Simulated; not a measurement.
# BaSn2: response to strain

Aim: deform BaSn2 (zz strain of +1 %) and compute stress, forces and field gradients with LAPW, PAW and all-electron datasets made for the crystal.

Method: DFT LDA, scalar-relativistic.

### 1 Starting point

The structure is trigonal, space group P-3m1 (No. 164). Conventional cell: a = 4.652 Å, b = 4.652 Å, c = 5.546 Å, α = 90.00°, β = 90.00°, γ = 120.00°. Ba (site symmetry -3m) has 6 Sn at 3.47 Å as nearest neighbours. Sn (site symmetry 3m) is surrounded by 3 Sn at 2.92 Å.

Structure file:

```
CELL_PARAMETERS angstrom
4.65200 0.00000 0.00000
-2.32600 4.02875 0.00000
0.00000 0.00000 5.54600
ATOMIC_POSITIONS crystal
Ba 0.00000 0.00000 0.50000
Sn 0.66667 0.33333 0.89694
Sn 0.33333 0.66667 0.10306
```

Atoms are numbered in the order of the input: Ba1, Sn2, Sn3.

### 2 The deformed structure

Space group P-3m1 before, P-3m1 after.

### 3 All-electron LAPW

Contents of input.yaml:

```yaml
crystal:
  lattice:
    - [4.6519999227, 0.0, 0.0]
    - [-2.3259999614, 4.0287501115, 0.0]
    - [0.0, 0.0, 5.60146]
  atoms:
    - { symbol: Ba, position: [0.0, 0.0, 0.5] }
    - { symbol: Sn, position: [0.6666666667, 0.3333333333, 0.89694] }
    - { symbol: Sn, position: [0.3333333333, 0.6666666667, 0.10306] }
kpoints:
  mp_grid: { grid: [8, 8, 6] }
  band_path:
    path:
      - [0.0, 0.0, 0.0]
      - [0.5, 0.0, 0.0]
      - [0.3333333333, 0.3333333333, 0.0]
      - [0.0, 0.0, 0.0]
      - [0.0, 0.0, 0.5]
      - [0.5, 0.0, 0.5]
      - [0.3333333333, 0.3333333333, 0.5]
      - [0.0, 0.0, 0.5]
      - [0.5, 0.0, 0.5]
    npoints: 5
scf:
  occupations: { method: fermi_dirac, width: 0.08 }
hamiltonian:
  xc: lda
  pseudopotentials: { kind: all_electron, lapw: { basis_error: 0.0005 } }
output:
  forces: true
  stress: true
  eigenvalues: true
```

Started as:

```bash
dft run input.yaml --threads 1 --pin off --max-ram 4096MiB --backend cpu --events-out ev --progress --plain --runs-dir out
```

Output (excerpt; [...] marks lines left out):

```text
LAPW: plane waves up to 8.086 Å⁻¹, error target 5.0e-4 eV per atom; small_component_spin mean_spin; Sn in spheres of 1.462 Å, 22 of its electrons in bands, Dirac shells []; Ba in spheres of 1.462 Å, 28 of its electrons in bands, Dirac shells []
[...]
Pseudopotentials: kind: all_electron
Pseudopotential: Ba, LAPW, valence charge 28, Koelling and Harmon's equation, gaussian nucleus
Pseudopotential: Sn, LAPW, valence charge 22, Koelling and Harmon's equation, gaussian nucleus
Functional definition: SPW92
[...]
Crystal: 3 atoms, lattice volume = 104.981 Å³
Basis set: ecut = 249.1385415047103 eV, 921 PW (Γ), exchange–correlation at level 2
Bands: 44, of which v1, the nominal top of the filled ones, is band 36 counted from 1 (35 counted from 0)
Symmetry: 12 space group operations
Space group: P-3m1 (ITA 164), of the structure as read, at distance tolerance 4.7e-5 Å
k-points: 50 of 384
[...]
SCF iter   1: F=—  HF=-557094.425020 eV  |F-HF|=—  |Δ(HF+E_count)|=         —  Δρ=1.31e-2  dr2=2.89e-1  ethr=4.01e-4  ⟨swp⟩=2.8  Hψ=14215  notcnv=0
[...]
the basis was enlarged: its passes take 199.5 KiB over the memory plan, 1 of 1 planned eigensolver slots
[...]
SCF iter   8: F=-557094.308970 eV  HF=-557094.308970 eV  |F-HF|=3.84e-9  |Δ(HF+E_count)|=   9.36e-8  Δρ=2.98e-6  dr2=1.39e-8  ethr=1.31e-9  ⟨swp⟩=3.0  Hψ=6626  notcnv=0
[...]
NSCF: frozen V_eff on 41 k-points
SCF converged after 8 iterations
Free energy (F): -557094.308970 eV
[...]
E sigma→0 (E₀):  -557094.305536 eV
Entropy (-TS):   -0.006868 eV (-2.289 meV/atom)
Fermi energy:    11.604590 eV
[...]
--- Forces (eV/Å), atoms counted from 1 ---
  atom   1  Ba     0.00000000     0.00000000     0.00000000
  atom   2  Sn     0.00000000    -0.00000000    -0.00867189
  atom   3  Sn     0.00000000     0.00000000     0.00867189
[...]
--- Stress (GPa, compression-positive) ---
       -1.463398      -0.000000      -0.000000
       -0.000000      -1.463398       0.000000
       -0.000000       0.000000      -2.271249
  P = ⅓ Tr σ = -1.7327 GPa (-17.327 kbar)
--- Band table (eV; the first three rows and the last of 50) ---
[...]
```

Wall time 63 s (1 thread of Arm Neoverse V2, shared host); peak memory 0.56 GiB.

This run gives: pressure -1.73 GPa; no gap; largest force 0.009 eV/Å.

### 4 PAW on the default files

Contents of input.yaml:

```yaml
crystal:
  lattice:
    - [4.6519999227, 0.0, 0.0]
    - [-2.3259999614, 4.0287501115, 0.0]
    - [0.0, 0.0, 5.60146]
  atoms:
    - { symbol: Ba, position: [0.0, 0.0, 0.5] }
    - { symbol: Sn, position: [0.6666666667, 0.3333333333, 0.89694] }
    - { symbol: Sn, position: [0.3333333333, 0.6666666667, 0.10306] }
kpoints:
  mp_grid: { grid: [8, 8, 6] }
scf:
  occupations: { method: fermi_dirac, width: 0.08 }
hamiltonian:
  xc: lda
  pseudopotentials: { kind: paw }
output:
  forces: true
  stress: true
  eigenvalues: true
  efg: { contact_densities: true }
  write_density: true
  write_potential: true
  elf: true
  volumetric_format: npy
```

Started as:

```bash
dft run input.yaml --threads 1 --pin off --max-ram 4096MiB --backend cpu --events-out ev --progress --plain --runs-dir out
```

Output (excerpt; [...] marks lines left out):

```text
Sn, Ba: output.efg is read without spin–orbit coupling, which moves field gradients at and beside such atoms by some per cent and up to a factor of two; PAW files take it under magnetization.noncollinear and magnetization.spin_orbit
[...]
Pseudopotentials: kind: paw
Pseudopotential: Ba, paw, valence charge 10, recommended cutoff 420 eV (normal)
Pseudopotential: Sn, paw, valence charge 14, recommended cutoff 420 eV (normal)
Functional definition: SPW92
[...]
Crystal: 3 atoms, lattice volume = 104.981 Å³
Basis set: ecut = 420 eV, 2077 PW (Γ)
Bands: 23, of which v1, the nominal top of the filled ones, is band 19 counted from 1 (18 counted from 0)
Symmetry: 12 space group operations
Space group: P-3m1 (ITA 164), of the structure as read, at distance tolerance 4.7e-5 Å
k-points: 50 of 384
[...]
  atom   2  Sn    -0.00000000     0.00000000    -0.00845672
  atom   3  Sn     0.00000000     0.00000000     0.00845672
[...]
--- Stress (GPa, compression-positive) ---
       -1.468024      -0.000000      -0.000000
       -0.000000      -1.468024      -0.000000
       -0.000000       0.000000      -2.273714
  P = ⅓ Tr σ = -1.7366 GPa (-17.366 kbar)
--- PAW observables at the nuclei: V_zz in 10²¹ V/m², potentials from the cell's mean, atoms counted from 1 ---
  atom   1  Ba V_zz =    +3.554209   η = 0.0000   by run symmetry: allowed
            electrostatic potential = -9623.593224 V   contact ρ = 2057500.662598 e/Å³
  atom   2  Sn V_zz =    -6.513661   η = 0.0000   by run symmetry: allowed
            electrostatic potential = -8172.376631 V   contact ρ = 1231465.021905 e/Å³
  atom   3  Sn V_zz =    -6.513661   η = 0.0000   by run symmetry: allowed
            electrostatic potential = -8172.376631 V   contact ρ = 1231465.021905 e/Å³
--- Band table (eV; the first three rows and the last of 50) ---
[... band rows left out ...]
[...]
```

Wall time 13 s (1 thread of Arm Neoverse V2, shared host); peak memory 0.47 GiB.

In short: pressure -1.74 GPa; no gap; largest force 0.008 eV/Å; Vzz Ba1 3.55 (η = 0.00), Sn2 -6.51 (η = 0.00) (10²¹ V/m²).

Density in a lattice plane of the grid's cell (edges 4.65 and 5.60 Å, at 0.000 of the third edge), which holds Ba.

Ten even steps from '0' (0.03 e/Å³) to '9' (1.32 e/Å³):
```
00000001111111000000
00000001111111000000
00000000111110000000
00000000011100000000
10000000000000000000
33210000000000000123
88642000000000002468
99974100000000014799
46996210000000126996
13896210000000126983
46996210000000126996
99974100000000014799
88642000000000002468
33210000000000000123
10000000000000000000
00000000011100000000
00000000111110000000
00000001111111000000
00000001111111000000
00000001112111000000
```
Columns run along the first of these edges and rows up along the second, over one cell in 20 and 20 even steps from the bottom left corner. Atoms in the plane (fractional): Ba at (0.00, 0.50).

ELF in the same plane.

Ten even steps from '0' (0.03) to '9' (0.87):
```
00012345566655432100
00012345555555432100
00001245555555421000
00000134555554310000
33210013555553100123
88742002345432002478
99986200234320026899
67998510012100158997
01699730000000379961
00499830000000389940
01699730000000379961
67998510012100158997
99986200234320026899
88742002345432002478
33210013555553100123
00000134555554310000
00001245555555421000
00012345555555432100
00012345566655432100
00012345666665432100
```
Columns run along the first of these edges and rows up along the second, over one cell in 20 and 20 even steps from the bottom left corner. Atoms in the plane (fractional): Ba at (0.00, 0.50).

Both are smooth fields of the valence electrons: close to the nuclei they are not physical.

The highest ELF values outside the cores: 0.75 beside Sn, off the lines to its neighbours, 1.5 Å from Sn; 0.56 on the Sn–Sn line, 1.5 Å from Sn.

### 5 All-electron PAW on datasets made for the crystal

input.yaml: that of step 4 with these lines changed.

```diff
@@ -15,3 +15,3 @@
   xc: lda
-  pseudopotentials: { kind: paw }
+  pseudopotentials: { kind: all_electron, datasets: crystal }
 output:
@@ -21,5 +21 @@
   efg: { contact_densities: true }
-  write_density: true
-  write_potential: true
-  elf: true
-  volumetric_format: npy
```

Started as:

```bash
dft run input.yaml --threads 1 --pin off --max-ram 4096MiB --backend cpu --events-out ev --progress --plain --runs-dir out
```

Output (excerpt; [...] marks lines left out):

```text
[...]
band count auto-derived: 24 (N_el = 38.0; filled up to band 19; 23 by the electrons, moments and atoms)
Sn, Ba: output.efg is read without spin–orbit coupling, which moves field gradients at and beside such atoms by some per cent and up to a factor of two; PAW files take it under magnetization.noncollinear and magnetization.spin_orbit
[...]
Pseudopotentials: kind: all_electron
Pseudopotential: Ba, paw, valence charge 10, recommended cutoff 240 eV (normal), Koelling and Harmon's equation, gaussian nucleus
Pseudopotential: Sn, paw, valence charge 14, recommended cutoff 240 eV (normal), Koelling and Harmon's equation, gaussian nucleus
Functional definition: SPW92
[...]
Crystal: 3 atoms, lattice volume = 104.981 Å³
Basis set: ecut = 240 eV, 885 PW (Γ)
Bands: 24, of which v1, the nominal top of the filled ones, is band 19 counted from 1 (18 counted from 0)
[...]
  atom   2  Sn    -0.00000000     0.00000000    -0.00873173
  atom   3  Sn     0.00000000    -0.00000000     0.00873173
[...]
--- Stress (GPa, compression-positive) ---
       -1.463762      -0.000000      -0.000000
       -0.000000      -1.463762       0.000000
       -0.000000       0.000000      -2.271803
  P = ⅓ Tr σ = -1.7331 GPa (-17.331 kbar)
--- PAW observables at the nuclei: V_zz in 10²¹ V/m², potentials from the cell's mean, atoms counted from 1 ---
  atom   1  Ba V_zz =    +3.614811   η = 0.0000   by run symmetry: allowed
            electrostatic potential = -9618.636934 V   contact ρ = 2057086.078295 e/Å³
  atom   2  Sn V_zz =    -6.463844   η = 0.0000   by run symmetry: allowed
            electrostatic potential = -8168.373252 V   contact ρ = 1231347.484568 e/Å³
  atom   3  Sn V_zz =    -6.463844   η = 0.0000   by run symmetry: allowed
            electrostatic potential = -8168.373252 V   contact ρ = 1231347.484568 e/Å³
--- Band table (eV; the first three rows and the last of 50) ---
[... band rows left out ...]
[...]
```

It took 15 s on 1 thread of Arm Neoverse V2, shared host; peak memory 0.57 GiB.

Result: pressure -1.73 GPa; no gap; largest force 0.009 eV/Å; Vzz Ba1 3.61 (η = 0.00), Sn2 -6.46 (η = 0.00) (10²¹ V/m²).

### 6 Stress and forces compared

Stress (GPa, compression positive):

```
          method     xx     yy     zz    yz    xz    xy
            LAPW  -1.46  -1.46  -2.27  0.00  0.00  0.00
             PAW  -1.47  -1.47  -2.27  0.00  0.00  0.00
crystal datasets  -1.46  -1.46  -2.27  0.00  0.00  0.00
```

Forces (eV/Å):

```
atom  LAPW x  LAPW y  LAPW z  PAW x  PAW y   PAW z  crystal datasets x  crystal datasets y  crystal datasets z
 Ba1   0.000   0.000   0.000  0.000  0.000   0.000               0.000               0.000               0.000
 Sn2   0.000   0.000  -0.009  0.000  0.000  -0.008               0.000               0.000              -0.009
 Sn3   0.000   0.000   0.009  0.000  0.000   0.008               0.000               0.000               0.009
```

```
          method  pressure (GPa)  largest force (eV/Å)  Vzz Ba1 (10²¹ V/m²)  Vzz Sn2 (10²¹ V/m²)  SCF cycles, all passes
            LAPW           -1.73                 0.009                    –                    –                       8
             PAW           -1.74                 0.008                 3.55                -6.51                       7
crystal datasets           -1.73                 0.009                 3.61                -6.46                       8
```

### 7 What came out

| quantity | value |
| --- | --- |
| pressure | LAPW -1.73, PAW -1.74, crystal datasets -1.73 GPa |
| largest shear or deviatoric stress (LAPW) | 0.54 GPa |

The largest part of the stress beyond the pressure is 0.54 GPa in size, in the zz component; the atoms are carried along and not relaxed. No run of the undeformed cell stands beside it, so the pressure holds what the given cell had before the change. PAW: stress within 0.01 GPa of LAPW. Crystal datasets: stress within 0.01 GPa of LAPW. Spin-orbit coupling is left out, though the cell holds Ba; in elements this heavy it can shift bands and gaps by tenths of an eV.
